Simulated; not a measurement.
**NaTl: energy and pressure over a range of volumes**

Aim: scale the cell of NaTl up and down at fixed shape and fractional positions, and get the equilibrium volume and bulk modulus with LAPW, PAW and all-electron datasets made for the crystal.

Method: DFT PBEsol, scalar-relativistic.

### Step 1. Starting point

Symmetry: Fd-3m, No. 227, cubic system. Conventional cell: a = 7.471 Å, b = 7.471 Å, c = 7.471 Å, α = 90.00°, β = 90.00°, γ = 90.00°. Na (site symmetry -43m) has 4 Na at 3.23 Å and 4 Tl at 3.23 Å in its first shell of neighbours. Around Tl (site symmetry -43m) lie 4 Na at 3.23 Å and 4 Tl at 3.23 Å.

As a file:

```
CELL_PARAMETERS angstrom
0.00000 3.73530 3.73530
3.73530 0.00000 3.73530
3.73530 3.73530 0.00000
ATOMIC_POSITIONS crystal
Na 0.50000 0.50000 0.50000
Na 0.75000 0.75000 0.75000
Tl 0.00000 0.00000 0.00000
Tl 0.25000 0.25000 0.25000
```

Atoms are numbered in the order of the input: Na1, Na2, Tl3, Tl4.

### Step 2. Volume × 0.96, LAPW

Contents of input.yaml:

```yaml
crystal:
  lattice:
    - [0.0, 3.6848167845, 3.6848167845]
    - [3.6848167845, 0.0, 3.6848167845]
    - [3.6848167845, 3.6848167845, 0.0]
  atoms:
    - { symbol: Na, position: [0.5, 0.5, 0.5] }
    - { symbol: Na, position: [0.75, 0.75, 0.75] }
    - { symbol: Tl, position: [0.0, 0.0, 0.0] }
    - { symbol: Tl, position: [0.25, 0.25, 0.25] }
kpoints:
  mp_grid: { grid: [10, 10, 10] }
  band_path:
    path:
      - [0.0, 0.0, 0.0]
      - [0.5, 0.0, 0.5]
      - [0.625, 0.25, 0.625]
      - [0.375, 0.375, 0.75]
      - [0.0, 0.0, 0.0]
      - [0.5, 0.5, 0.5]
      - [0.5, 0.25, 0.75]
      - [0.5, 0.0, 0.5]
    npoints: 5
scf:
  occupations: { method: fermi_dirac, width: 0.05 }
hamiltonian:
  xc: pbesol
  pseudopotentials: { kind: all_electron, lapw: { basis_error: 0.001 } }
output:
  forces: true
  stress: true
  eigenvalues: true
```

The run is started by

```console
dft run input.yaml --threads 1 --pin off --max-ram 4096MiB --backend cpu --events-out ev --progress --plain --runs-dir out
```

Standard output, shortened:

```text
LAPW: plane waves up to 7.178 Å⁻¹, error target 1.0e-3 eV per atom; small_component_spin mean_spin; Na in spheres of 1.596 Å, 9 of its electrons in bands, Dirac shells []; Tl in spheres of 1.596 Å, 35 of its electrons in bands, Dirac shells []
[...]
Pseudopotentials: kind: all_electron
Pseudopotential: Na, LAPW, valence charge 9, Koelling and Harmon's equation, gaussian nucleus
Pseudopotential: Tl, LAPW, valence charge 35, Koelling and Harmon's equation, gaussian nucleus
Functional definition: PBEsol
[...]
Crystal: 4 atoms, lattice volume = 100.064 Å³
Basis set: ecut = 196.2996550009016 eV, 609 PW (Γ), exchange–correlation at level 2
Bands: 53, of which v1, the nominal top of the filled ones, is band 44 counted from 1 (43 counted from 0)
Symmetry: 48 space group operations
Space group: Fd-3m (ITA 227), of the structure as read, at distance tolerance 4.6e-5 Å
k-points: 47 of 1000
[...]
SCF iter   1: F=—  HF=-1110075.309973 eV  |F-HF|=—  |Δ(HF+E_count)|=         —  Δρ=8.47e-3  dr2=1.35e-1  ethr=1.53e-4  ⟨swp⟩=3.0  Hψ=15557  notcnv=0
[...]
the basis was enlarged: its passes take 54.9 KiB over the memory plan, 1 of 1 planned eigensolver slots
[...]
SCF iter  10: F=-1110075.149614 eV  HF=-1110075.149614 eV  |F-HF|=9.31e-10  |Δ(HF+E_count)|=   4.33e-8  Δρ=6.71e-6  dr2=6.75e-8  ethr=4.90e-10  ⟨swp⟩=2.1  Hψ=7292  notcnv=0
[...]
NSCF: frozen V_eff on 36 k-points
SCF converged after 10 iterations
Free energy (F): -1110075.149614 eV
[...]
E sigma→0 (E₀):  -1110075.145549 eV
Entropy (-TS):   -0.008130 eV (-2.033 meV/atom)
Fermi energy:    10.955755 eV
[...]
--- Forces (eV/Å), atoms counted from 1 ---
  atom   1  Na     0.00000000     0.00000000    -0.00000000
  atom   2  Na     0.00000000     0.00000000    -0.00000000
  atom   3  Tl     0.00000000     0.00000000     0.00000000
  atom   4  Tl     0.00000000    -0.00000000    -0.00000000
[...]
--- Stress (GPa, compression-positive) ---
        1.141556       0.000000      -0.000000
        0.000000       1.141556       0.000000
       -0.000000       0.000000       1.141556
  P = ⅓ Tr σ = 1.1416 GPa (11.416 kbar)
--- Band table (eV; the first three rows and the last of 47) ---
[...]
```

Wall time 42 s (1 thread of AMD EPYC 7R43 (Zen 3), shared host); peak memory 0.6 GiB.

Read from it: pressure 1.14 GPa; no gap.

### Step 3. Volume × 0.96, PAW

Contents of input.yaml:

```yaml
crystal:
  lattice:
    - [0.0, 3.6848167845, 3.6848167845]
    - [3.6848167845, 0.0, 3.6848167845]
    - [3.6848167845, 3.6848167845, 0.0]
  atoms:
    - { symbol: Na, position: [0.5, 0.5, 0.5] }
    - { symbol: Na, position: [0.75, 0.75, 0.75] }
    - { symbol: Tl, position: [0.0, 0.0, 0.0] }
    - { symbol: Tl, position: [0.25, 0.25, 0.25] }
kpoints:
  mp_grid: { grid: [10, 10, 10] }
scf:
  occupations: { method: fermi_dirac, width: 0.05 }
hamiltonian:
  xc: pbesol
  pseudopotentials: { kind: paw }
output:
  forces: true
  stress: true
  eigenvalues: true
  efg: { contact_densities: true }
```

The run is started by

```console
dft run input.yaml --threads 1 --pin off --max-ram 4096MiB --backend cpu --events-out ev --progress --plain --runs-dir out
```

Standard output, shortened:

```text
Tl: output.efg is read without spin–orbit coupling, which moves field gradients at and beside such atoms by some per cent and up to a factor of two; PAW files take it under magnetization.noncollinear and magnetization.spin_orbit
[...]
Pseudopotentials: kind: paw
Pseudopotential: Na, paw, valence charge 9, recommended cutoff 420 eV (normal)
Pseudopotential: Tl, paw, valence charge 13, recommended cutoff 420 eV (normal)
[... 1 set-up line as earlier in the session ...]
[...]
Crystal: 4 atoms, lattice volume = 100.064 Å³
Basis set: ecut = 420 eV, 1917 PW (Γ), exchange–correlation on 72×72×72 points (8 copies of the dense FFT grid, shifted against one another)
Bands: 27, of which v1, the nominal top of the filled ones, is band 22 counted from 1 (21 counted from 0)
[... 2 set-up lines as earlier in the session ...]
k-points: 47 of 1000
[...]
--- Stress (GPa, compression-positive) ---
        1.142639       0.000000      -0.000000
        0.000000       1.142639       0.000000
       -0.000000       0.000000       1.142639
  P = ⅓ Tr σ = 1.1426 GPa (11.426 kbar)
--- PAW observables at the nuclei: V_zz in 10²¹ V/m², potentials from the cell's mean, atoms counted from 1 ---
  atom   1  Na V_zz =    -0.000000   η = 0.0000   by run symmetry: forbidden
            electrostatic potential = -980.589134 V   contact ρ = 5877.684664 e/Å³
  atom   2  Na V_zz =    -0.000000   η = 0.0000   by run symmetry: forbidden
            electrostatic potential = -980.589134 V   contact ρ = 5877.684664 e/Å³
  atom   3  Tl V_zz =    +0.000000   η = 0.0000   by run symmetry: forbidden
            electrostatic potential = -17130.750995 V   contact ρ = 15264414.842993 e/Å³
  atom   4  Tl V_zz =    +0.000000   η = 0.0000   by run symmetry: forbidden
            electrostatic potential = -17130.750995 V   contact ρ = 15264414.842993 e/Å³
--- Band table (eV; the first three rows and the last of 47) ---
[... band rows left out ...]
[...]
```

Run time: 5.8 s. Hardware: 1 thread of AMD EPYC 7R43 (Zen 3), shared host; peak memory 0.51 GiB.

This run gives: pressure 1.14 GPa; no gap.

### Step 4. Volume × 0.96, crystal datasets

input.yaml: that of step 3 with these lines changed.

```diff
@@ -16,3 +16,3 @@
   xc: pbesol
-  pseudopotentials: { kind: paw }
+  pseudopotentials: { kind: all_electron, datasets: crystal }
 output:
```

The run is started by

```console
dft run input.yaml --threads 1 --pin off --max-ram 4096MiB --backend cpu --events-out ev --progress --plain --runs-dir out
```

Standard output, shortened:

```text
[...]
Tl: output.efg is read without spin–orbit coupling, which moves field gradients at and beside such atoms by some per cent and up to a factor of two; PAW files take it under magnetization.noncollinear and magnetization.spin_orbit
[...]
[... 1 set-up line as earlier in the session ...]
Pseudopotential: Na, paw, valence charge 9, recommended cutoff 240 eV (normal), Koelling and Harmon's equation, gaussian nucleus
Pseudopotential: Tl, paw, valence charge 13, recommended cutoff 240 eV (normal), Koelling and Harmon's equation, gaussian nucleus
[... 1 set-up line as earlier in the session ...]
[...]
Crystal: 4 atoms, lattice volume = 100.064 Å³
Basis set: ecut = 240 eV, 869 PW (Γ), exchange–correlation on 54×54×54 points (8 copies of the dense FFT grid, shifted against one another)
Bands: 27, of which v1, the nominal top of the filled ones, is band 22 counted from 1 (21 counted from 0)
[...]
--- Stress (GPa, compression-positive) ---
        1.139772       0.000000      -0.000000
        0.000000       1.139772      -0.000000
        0.000000      -0.000000       1.139772
  P = ⅓ Tr σ = 1.1398 GPa (11.398 kbar)
--- PAW observables at the nuclei: V_zz in 10²¹ V/m², potentials from the cell's mean, atoms counted from 1 ---
  atom   1  Na V_zz =    +0.000000   η = 0.0000   by run symmetry: forbidden
            electrostatic potential = -979.584274 V   contact ρ = 5880.501562 e/Å³
  atom   2  Na V_zz =    -0.000000   η = 0.0000   by run symmetry: forbidden
            electrostatic potential = -979.584274 V   contact ρ = 5880.501562 e/Å³
  atom   3  Tl V_zz =    +0.000000   η = 0.0000   by run symmetry: forbidden
            electrostatic potential = -17127.816814 V   contact ρ = 15254197.210853 e/Å³
  atom   4  Tl V_zz =    -0.000000   η = 0.0000   by run symmetry: forbidden
            electrostatic potential = -17127.816814 V   contact ρ = 15254197.210853 e/Å³
--- Band table (eV; the first three rows and the last of 47) ---
[... band rows left out ...]
[...]
```

It took 12 s on 1 thread of AMD EPYC 7R43 (Zen 3), shared host; peak memory 0.59 GiB.

Read from it: pressure 1.14 GPa; no gap.

### Step 5. Volume × 0.99, LAPW

Contents of input.yaml:

```yaml
crystal:
  lattice:
    - [0.0, 3.7228072645, 3.7228072645]
    - [3.7228072645, 0.0, 3.7228072645]
    - [3.7228072645, 3.7228072645, 0.0]
  atoms:
    - { symbol: Na, position: [0.5, 0.5, 0.5] }
    - { symbol: Na, position: [0.75, 0.75, 0.75] }
    - { symbol: Tl, position: [0.0, 0.0, 0.0] }
    - { symbol: Tl, position: [0.25, 0.25, 0.25] }
kpoints:
  mp_grid: { grid: [10, 10, 10] }
  band_path:
    path:
      - [0.0, 0.0, 0.0]
      - [0.5, 0.0, 0.5]
      - [0.625, 0.25, 0.625]
      - [0.375, 0.375, 0.75]
      - [0.0, 0.0, 0.0]
      - [0.5, 0.5, 0.5]
      - [0.5, 0.25, 0.75]
      - [0.5, 0.0, 0.5]
    npoints: 5
scf:
  occupations: { method: fermi_dirac, width: 0.05 }
hamiltonian:
  xc: pbesol
  pseudopotentials: { kind: all_electron, lapw: { basis_error: 0.001 } }
output:
  forces: true
  stress: true
  eigenvalues: true
```

The run is started by

```console
dft run input.yaml --threads 1 --pin off --max-ram 4096MiB --backend cpu --events-out ev --progress --plain --runs-dir out
```

Standard output, shortened:

```text
LAPW: plane waves up to 7.089 Å⁻¹, error target 1.0e-3 eV per atom; small_component_spin mean_spin; Na in spheres of 1.612 Å, 9 of its electrons in bands, Dirac shells []; Tl in spheres of 1.612 Å, 35 of its electrons in bands, Dirac shells []
[...]
[... 4 set-up lines as earlier in the session ...]
[...]
Crystal: 4 atoms, lattice volume = 103.191 Å³
Basis set: ecut = 191.4894681637068 eV, 609 PW (Γ), exchange–correlation at level 2
Bands: 53, of which v1, the nominal top of the filled ones, is band 44 counted from 1 (43 counted from 0)
[... 1 set-up line as earlier in the session ...]
Space group: Fd-3m (ITA 227), of the structure as read, at distance tolerance 4.7e-5 Å
k-points: 47 of 1000
[...]
SCF iter  10: F=-1110075.163757 eV  HF=-1110075.163757 eV  |F-HF|=0.00e0  |Δ(HF+E_count)|=   4.73e-8  Δρ=6.55e-6  dr2=6.75e-8  ethr=4.58e-10  ⟨swp⟩=2.1  Hψ=7376  notcnv=0
[...]
NSCF: frozen V_eff on 36 k-points
SCF converged after 10 iterations
Free energy (F): -1110075.163757 eV
[...]
E sigma→0 (E₀):  -1110075.159227 eV
Entropy (-TS):   -0.009060 eV (-2.265 meV/atom)
Fermi energy:    10.511118 eV
[...]
--- Forces (eV/Å), atoms counted from 1 ---
  atom   1  Na    -0.00000000    -0.00000000    -0.00000000
  atom   2  Na    -0.00000000    -0.00000000     0.00000000
  atom   3  Tl     0.00000000     0.00000000     0.00000000
  atom   4  Tl     0.00000000    -0.00000000     0.00000000
[...]
--- Stress (GPa, compression-positive) ---
        0.334290      -0.000000       0.000000
       -0.000000       0.334290       0.000000
        0.000000       0.000000       0.334290
  P = ⅓ Tr σ = 0.3343 GPa (3.343 kbar)
--- Band table (eV; the first three rows and the last of 47) ---
[...]
```

Wall time 42 s (1 thread of AMD EPYC 7R43 (Zen 3), shared host); peak memory 0.59 GiB.

Read from it: pressure 0.33 GPa; no gap.

### Step 6. Volume × 0.99, PAW

Contents of input.yaml:

```yaml
crystal:
  lattice:
    - [0.0, 3.7228072645, 3.7228072645]
    - [3.7228072645, 0.0, 3.7228072645]
    - [3.7228072645, 3.7228072645, 0.0]
  atoms:
    - { symbol: Na, position: [0.5, 0.5, 0.5] }
    - { symbol: Na, position: [0.75, 0.75, 0.75] }
    - { symbol: Tl, position: [0.0, 0.0, 0.0] }
    - { symbol: Tl, position: [0.25, 0.25, 0.25] }
kpoints:
  mp_grid: { grid: [10, 10, 10] }
scf:
  occupations: { method: fermi_dirac, width: 0.05 }
hamiltonian:
  xc: pbesol
  pseudopotentials: { kind: paw }
output:
  forces: true
  stress: true
  eigenvalues: true
  efg: { contact_densities: true }
```

The run is started by

```console
dft run input.yaml --threads 1 --pin off --max-ram 4096MiB --backend cpu --events-out ev --progress --plain --runs-dir out
```

Standard output, shortened:

```text
Tl: output.efg is read without spin–orbit coupling, which moves field gradients at and beside such atoms by some per cent and up to a factor of two; PAW files take it under magnetization.noncollinear and magnetization.spin_orbit
[...]
[... 4 set-up lines as earlier in the session ...]
[...]
Crystal: 4 atoms, lattice volume = 103.191 Å³
Basis set: ecut = 420 eV, 1989 PW (Γ), exchange–correlation on 72×72×72 points (8 copies of the dense FFT grid, shifted against one another)
Bands: 27, of which v1, the nominal top of the filled ones, is band 22 counted from 1 (21 counted from 0)
[... 2 set-up lines as earlier in the session ...]
k-points: 47 of 1000
[...]
--- Stress (GPa, compression-positive) ---
        0.335002      -0.000000       0.000000
        0.000000       0.335002      -0.000000
       -0.000000      -0.000000       0.335002
  P = ⅓ Tr σ = 0.3350 GPa (3.350 kbar)
--- PAW observables at the nuclei: V_zz in 10²¹ V/m², potentials from the cell's mean, atoms counted from 1 ---
  atom   1  Na V_zz =    -0.000000   η = 0.0000   by run symmetry: forbidden
            electrostatic potential = -980.153240 V   contact ρ = 5877.641281 e/Å³
  atom   2  Na V_zz =    -0.000000   η = 0.0000   by run symmetry: forbidden
            electrostatic potential = -980.153240 V   contact ρ = 5877.641281 e/Å³
  atom   3  Tl V_zz =    +0.000000   η = 0.0000   by run symmetry: forbidden
            electrostatic potential = -17130.348902 V   contact ρ = 15264424.637062 e/Å³
  atom   4  Tl V_zz =    +0.000000   η = 0.0000   by run symmetry: forbidden
            electrostatic potential = -17130.348902 V   contact ρ = 15264424.637062 e/Å³
--- Band table (eV; the first three rows and the last of 47) ---
[... band rows left out ...]
[...]
```

Run time: 5.8 s. Hardware: 1 thread of AMD EPYC 7R43 (Zen 3), shared host; peak memory 0.51 GiB.

In short: pressure 0.34 GPa; no gap.

### Step 7. Volume × 0.99, crystal datasets

input.yaml: that of step 6 with these lines changed.

```diff
@@ -16,3 +16,3 @@
   xc: pbesol
-  pseudopotentials: { kind: paw }
+  pseudopotentials: { kind: all_electron, datasets: crystal }
 output:
```

The run is started by

```console
dft run input.yaml --threads 1 --pin off --max-ram 4096MiB --backend cpu --events-out ev --progress --plain --runs-dir out
```

Standard output, shortened:

```text
[...]
Tl: output.efg is read without spin–orbit coupling, which moves field gradients at and beside such atoms by some per cent and up to a factor of two; PAW files take it under magnetization.noncollinear and magnetization.spin_orbit
[...]
[... 4 set-up lines as earlier in the session ...]
[...]
Crystal: 4 atoms, lattice volume = 103.191 Å³
Basis set: ecut = 240 eV, 893 PW (Γ), exchange–correlation on 54×54×54 points (8 copies of the dense FFT grid, shifted against one another)
Bands: 27, of which v1, the nominal top of the filled ones, is band 22 counted from 1 (21 counted from 0)
[...]
--- Stress (GPa, compression-positive) ---
        0.332308      -0.000000      -0.000000
        0.000000       0.332308      -0.000000
       -0.000000       0.000000       0.332308
  P = ⅓ Tr σ = 0.3323 GPa (3.323 kbar)
--- PAW observables at the nuclei: V_zz in 10²¹ V/m², potentials from the cell's mean, atoms counted from 1 ---
  atom   1  Na V_zz =    +0.000000   η = 0.0000   by run symmetry: forbidden
            electrostatic potential = -979.151544 V   contact ρ = 5880.463562 e/Å³
  atom   2  Na V_zz =    -0.000000   η = 0.0000   by run symmetry: forbidden
            electrostatic potential = -979.151544 V   contact ρ = 5880.463562 e/Å³
  atom   3  Tl V_zz =    +0.000000   η = 0.0000   by run symmetry: forbidden
            electrostatic potential = -17127.414292 V   contact ρ = 15254209.676163 e/Å³
  atom   4  Tl V_zz =    +0.000000   η = 0.0000   by run symmetry: forbidden
            electrostatic potential = -17127.414292 V   contact ρ = 15254209.676163 e/Å³
--- Band table (eV; the first three rows and the last of 47) ---
[... band rows left out ...]
[...]
```

Wall time 11 s (1 thread of AMD EPYC 7R43 (Zen 3), shared host); peak memory 0.59 GiB.

This run gives: pressure 0.33 GPa; no gap.

### Step 8. Volume × 1.02, LAPW

Contents of input.yaml:

```yaml
crystal:
  lattice:
    - [0.0, 3.760037807, 3.760037807]
    - [3.760037807, 0.0, 3.760037807]
    - [3.760037807, 3.760037807, 0.0]
  atoms:
    - { symbol: Na, position: [0.5, 0.5, 0.5] }
    - { symbol: Na, position: [0.75, 0.75, 0.75] }
    - { symbol: Tl, position: [0.0, 0.0, 0.0] }
    - { symbol: Tl, position: [0.25, 0.25, 0.25] }
kpoints:
  mp_grid: { grid: [10, 10, 10] }
  band_path:
    path:
      - [0.0, 0.0, 0.0]
      - [0.5, 0.0, 0.5]
      - [0.625, 0.25, 0.625]
      - [0.375, 0.375, 0.75]
      - [0.0, 0.0, 0.0]
      - [0.5, 0.5, 0.5]
      - [0.5, 0.25, 0.75]
      - [0.5, 0.0, 0.5]
    npoints: 5
scf:
  occupations: { method: fermi_dirac, width: 0.05 }
hamiltonian:
  xc: pbesol
  pseudopotentials: { kind: all_electron, lapw: { basis_error: 0.001 } }
output:
  forces: true
  stress: true
  eigenvalues: true
```

The run is started by

```console
dft run input.yaml --threads 1 --pin off --max-ram 4096MiB --backend cpu --events-out ev --progress --plain --runs-dir out
```

Standard output, shortened:

```text
LAPW: plane waves up to 7.004 Å⁻¹, error target 1.0e-3 eV per atom; small_component_spin mean_spin; Na in spheres of 1.628 Å, 9 of its electrons in bands, Dirac shells []; Tl in spheres of 1.628 Å, 35 of its electrons in bands, Dirac shells []
[...]
[... 4 set-up lines as earlier in the session ...]
[...]
Crystal: 4 atoms, lattice volume = 106.318 Å³
Basis set: ecut = 186.8900562988071 eV, 609 PW (Γ), exchange–correlation at level 2
Bands: 53, of which v1, the nominal top of the filled ones, is band 44 counted from 1 (43 counted from 0)
[... 2 set-up lines as earlier in the session ...]
k-points: 47 of 1000
[...]
SCF iter  10: F=-1110075.163496 eV  HF=-1110075.163496 eV  |F-HF|=4.66e-10  |Δ(HF+E_count)|=   5.15e-8  Δρ=6.38e-6  dr2=6.71e-8  ethr=4.27e-10  ⟨swp⟩=2.1  Hψ=7407  notcnv=0
[...]
NSCF: frozen V_eff on 36 k-points
SCF converged after 10 iterations
Free energy (F): -1110075.163496 eV
[...]
E sigma→0 (E₀):  -1110075.158380 eV
Entropy (-TS):   -0.010233 eV (-2.558 meV/atom)
Fermi energy:    10.097384 eV
[...]
--- Forces (eV/Å), atoms counted from 1 ---
  atom   1  Na    -0.00000000     0.00000000     0.00000000
  atom   2  Na    -0.00000000     0.00000000     0.00000000
  atom   3  Tl    -0.00000000    -0.00000000     0.00000000
  atom   4  Tl     0.00000000    -0.00000000     0.00000000
[...]
--- Stress (GPa, compression-positive) ---
       -0.338251       0.000000      -0.000000
        0.000000      -0.338251      -0.000000
       -0.000000      -0.000000      -0.338251
  P = ⅓ Tr σ = -0.3383 GPa (-3.383 kbar)
--- Band table (eV; the first three rows and the last of 47) ---
[...]
```

Run time: 43 s. Hardware: 1 thread of AMD EPYC 7R43 (Zen 3), shared host; peak memory 0.59 GiB.

This run gives: pressure -0.34 GPa; no gap.

[end of part 1 of 2]
